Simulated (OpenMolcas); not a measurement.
# Ag³⁺ among point charges: CASSCF and CASPT2 levels and susceptibility, part 2 of 2

How does a field of 6 point charges split the states of Ag³⁺, and what χT follows?

OpenMolcas 26.06; ANO-RCC-VTZP, DKH2, active space 8 electrons in 5 orbitals (4d), orbitals: per spin and parity. Surroundings: 6 point charges of -0.85 e arranged as an octahedron (Oh), 2.08 Å from the ion.

## Step 6: CASPT2: IPEA 0.25, imaginary shift 0.1 (closed shells correlated: 4s 4p)

a.inp reads:

```
>>> COPY JOB001 $Project.JobIph
&CASPT2
Multistate=10 1 2 3 4 5 6 7 8 9 10
NoMult
Frozen=8 6
IPEA=0.25
Imaginary=0.1
MaxIter=60
WThr=0.0 0.3 0.05
PrWF=0.5
NoMix
>>> COPY JOB002 $Project.JobIph
&CASPT2
Multistate=15 1 2 3 4 5 6 7 8 9 10 11 12 13 14 15
NoMult
Frozen=8 6
IPEA=0.25
Imaginary=0.1
MaxIter=60
WThr=0.0 0.3 0.05
PrWF=0.5
NoMix
```

What it wrote:

```text
Orbital specifications:
      -----------------------

      Symmetry species                           1   2
                                                ag  au
      Frozen orbitals                            8   6
      Inactive orbitals                          1   3
      Active orbitals                            5   0
      Secondary orbitals                        22  23
      Deleted orbitals                           0   0
      Number of basis functions                 36  32
Type of calculation                        SS-CASPT2
      Fock operator                              state-specific
      IPEA shift                                 0.25
      Real shift                                 0.00
      Imaginary shift                            0.10
      The input orbitals will be transformed to quasi-canonical
Reference energy:       -5313.6091731483
      E2 (Non-variational):      -0.4389786529
      Shift correction:          -0.0000952867
      E2 (Variational):          -0.4390739396
      Total energy:           -5314.0482470879
      Residual norm:              0.0000002923
      Reference weight:           0.94550
      Contributions to the CASPT2 correlation energy
      Active & Virtual Only:         -0.1757055457
      One Inactive Excited:          -0.1905232471
      Two Inactive Excited:          -0.0727498601
Reference energy:       -5313.5995789101
      E2 (Non-variational):      -0.4408377997
      Shift correction:          -0.0000981398
      E2 (Variational):          -0.4409359395
      Total energy:           -5314.0405148496
      Residual norm:              0.0000003566
      Reference weight:           0.94484
      Contributions to the CASPT2 correlation energy
      Active & Virtual Only:         -0.1767776512
      One Inactive Excited:          -0.1912042882
      Two Inactive Excited:          -0.0728558604
::    CASPT2 Root  1     Total energy:  -5314.04824709
::    CASPT2 Root  2     Total energy:  -5314.04051485
::    CASPT2 Root  3     Total energy:  -5314.03985167
::    CASPT2 Root  4     Total energy:  -5314.03970929
::    CASPT2 Root  5     Total energy:  -5314.03190685
::    CASPT2 Root  6     Total energy:  -5314.03201585
::    CASPT2 Root  7     Total energy:  -5314.03201875
::    CASPT2 Root  8     Total energy:  -5313.98190806
::    CASPT2 Root  9     Total energy:  -5313.98186749
::    CASPT2 Root 10     Total energy:  -5313.98257067
Orbital specifications:
      -----------------------

      Symmetry species                           1   2
                                                ag  au
      Frozen orbitals                            8   6
      Inactive orbitals                          1   3
      Active orbitals                            5   0
      Secondary orbitals                        22  23
      Deleted orbitals                           0   0
      Number of basis functions                 36  32
Type of calculation                        SS-CASPT2
      Fock operator                              state-specific
      IPEA shift                                 0.25
      Real shift                                 0.00
      Imaginary shift                            0.10
      The input orbitals will be transformed to quasi-canonical
Reference energy:       -5313.5405917394
      E2 (Non-variational):      -0.4533385886
      Shift correction:          -0.0001086180
      E2 (Variational):          -0.4534472066
      Total energy:           -5313.9940389460
      Residual norm:              0.0000002200
      Reference weight:           0.94212
      Contributions to the CASPT2 correlation energy
      Active & Virtual Only:         -0.1842262556
      One Inactive Excited:          -0.1905165848
      Two Inactive Excited:          -0.0785957482
Reference energy:       -5313.5405917394
      E2 (Non-variational):      -0.4533208450
      Shift correction:          -0.0001086091
      E2 (Variational):          -0.4534294541
      Total energy:           -5313.9940211935
      Residual norm:              0.0000002195
      Reference weight:           0.94212
      Contributions to the CASPT2 correlation energy
      Active & Virtual Only:         -0.1842122184
      One Inactive Excited:          -0.1905128704
      Two Inactive Excited:          -0.0785957563
::    CASPT2 Root  1     Total energy:  -5313.99403895
::    CASPT2 Root  2     Total energy:  -5313.99402119
::    CASPT2 Root  3     Total energy:  -5313.98784941
::    CASPT2 Root  4     Total energy:  -5313.98779501
::    CASPT2 Root  5     Total energy:  -5313.98779665
::    CASPT2 Root  6     Total energy:  -5313.96218731
::    CASPT2 Root  7     Total energy:  -5313.95934829
::    CASPT2 Root  8     Total energy:  -5313.95770443
::    CASPT2 Root  9     Total energy:  -5313.95861951
::    CASPT2 Root 10     Total energy:  -5313.95447614
::    CASPT2 Root 11     Total energy:  -5313.95443468
::    CASPT2 Root 12     Total energy:  -5313.95239748
::    CASPT2 Root 13     Total energy:  -5313.95262503
::    CASPT2 Root 14     Total energy:  -5313.95258221
::    CASPT2 Root 15     Total energy:  -5313.83433183
```

Time for this run: 3.8 s (1 thread of Arm Neoverse V1, shared host).

SS-CASPT2: lowest energy less the reference's lowest, -0.4391 hartree; reference weights 0.938 to 0.946.

Spin-free states, with their symmetry labels:

| state | degeneracy | E (cm-1) | free-ion L (%) |
| --- | --- | --- | --- |
| 3A2 | 1 | 0 | F (100) |
| 3T2 | 3 | 1804 | F (100) |
| 3T1 | 3 | 3570 | F (100) |
| 1E | 2 | 11899 | D (95) |
| 1T2 | 3 | 13264 | D (98) |
| 3T1 | 3 | 14514 | P (100) |
| 1A1 | 1 | 18888 | G (100) |
| 1T1 | 3 | 19685 | G (100) |
| 1E | 2 | 20585 | G (95) |
| 1T2 | 3 | 21006 | G (98) |
| 1A1 | 1 | 46949 | S (100) |

With spin-orbit coupling:

```tsv
E (cm-1)	Degeneracy	Label	2S+1
0	3	T2	3
1400	2	E	3
1780	3	T1	3
2630	1	A1	3
4850	1	A2	3
4900	3	T2	3
5720	3	T1	3
7340	2	E	3
7470	3	T2	3
13300	3	T2	3
13400	2	E	3
17560	3	T1	3
17800	2	E	3
17800	1	A1	3
18750	3	T2	1
21200	1	A1	1
21970	3	T1	1
22950	2	E	1
23300	3	T2	1
49750	1	A1	1
```

Powder χT (cm³ K/mol): 2.52 at 2 K, 2.53 at 5 K, 2.53 at 10 K, 2.54 at 20 K, 2.58 at 50 K, 2.64 at 100 K, 2.70 at 150 K, 2.76 at 200 K, 2.82 at 250 K, 2.87 at 300 K.

## Step 7: The methods side by side

A. CASSCF
B. SS-CASPT2, IPEA 0.25, imaginary shift 0.1 (closed shells correlated: 4s 4p)

| method | ground state | first state of that spin (cm-1) | first gap with spin-orbit (cm-1) | χT at 300 K |
| --- | --- | --- | --- | --- |
| A | 3A2 | 3T2 2106 | 1572.8 | 2.82 |
| B | 3A2 | 3T2 1804 | 1395.5 | 2.87 |

## Step 8: Summary of results

The summary covers parts 1 to 2.

```
                                            quantity                                                                        value
                                              method  SS-CASPT2, IPEA 0.25, imaginary shift 0.1 (closed shells correlated: 4s 4p)
                              spin-free ground state                                              3A2, 1-fold in its orbital part
first state of the same spin within the active space                                                             3T2 at 1800 cm⁻¹
                                        lowest level                                                                    3-fold T2
                                          next level                                                                  1395.5 cm⁻¹
                                         χT at 300 K                                                               2.87 cm³ K/mol
                           effective moment at 300 K                                                                      4.79 μB
```

Cost by method:

| method | time of its own steps | time with the reference |
| --- | --- | --- |
| A. CASSCF | 6 s | 6 s |
| B. SS-CASPT2, IPEA 0.25, imaginary shift 0.1, +4s 4p | 3.8 s | 9.8 s |

Times are of one thread on a shared host.

**Reading.** The spin-free ground state (3A2) comes to 100 % from free-ion F terms and keeps the highest spin of the shell. χT at 300 K is 2.87, against 1.00 cm³ K/mol for the spin alone, so orbital moment adds to it. CASPT2 does not keep the components of a term degenerate, and the means are used. The field of point charges can differ much from that of real complexes. Point charges carry no covalency, so the field is a model and not that of real ligands.
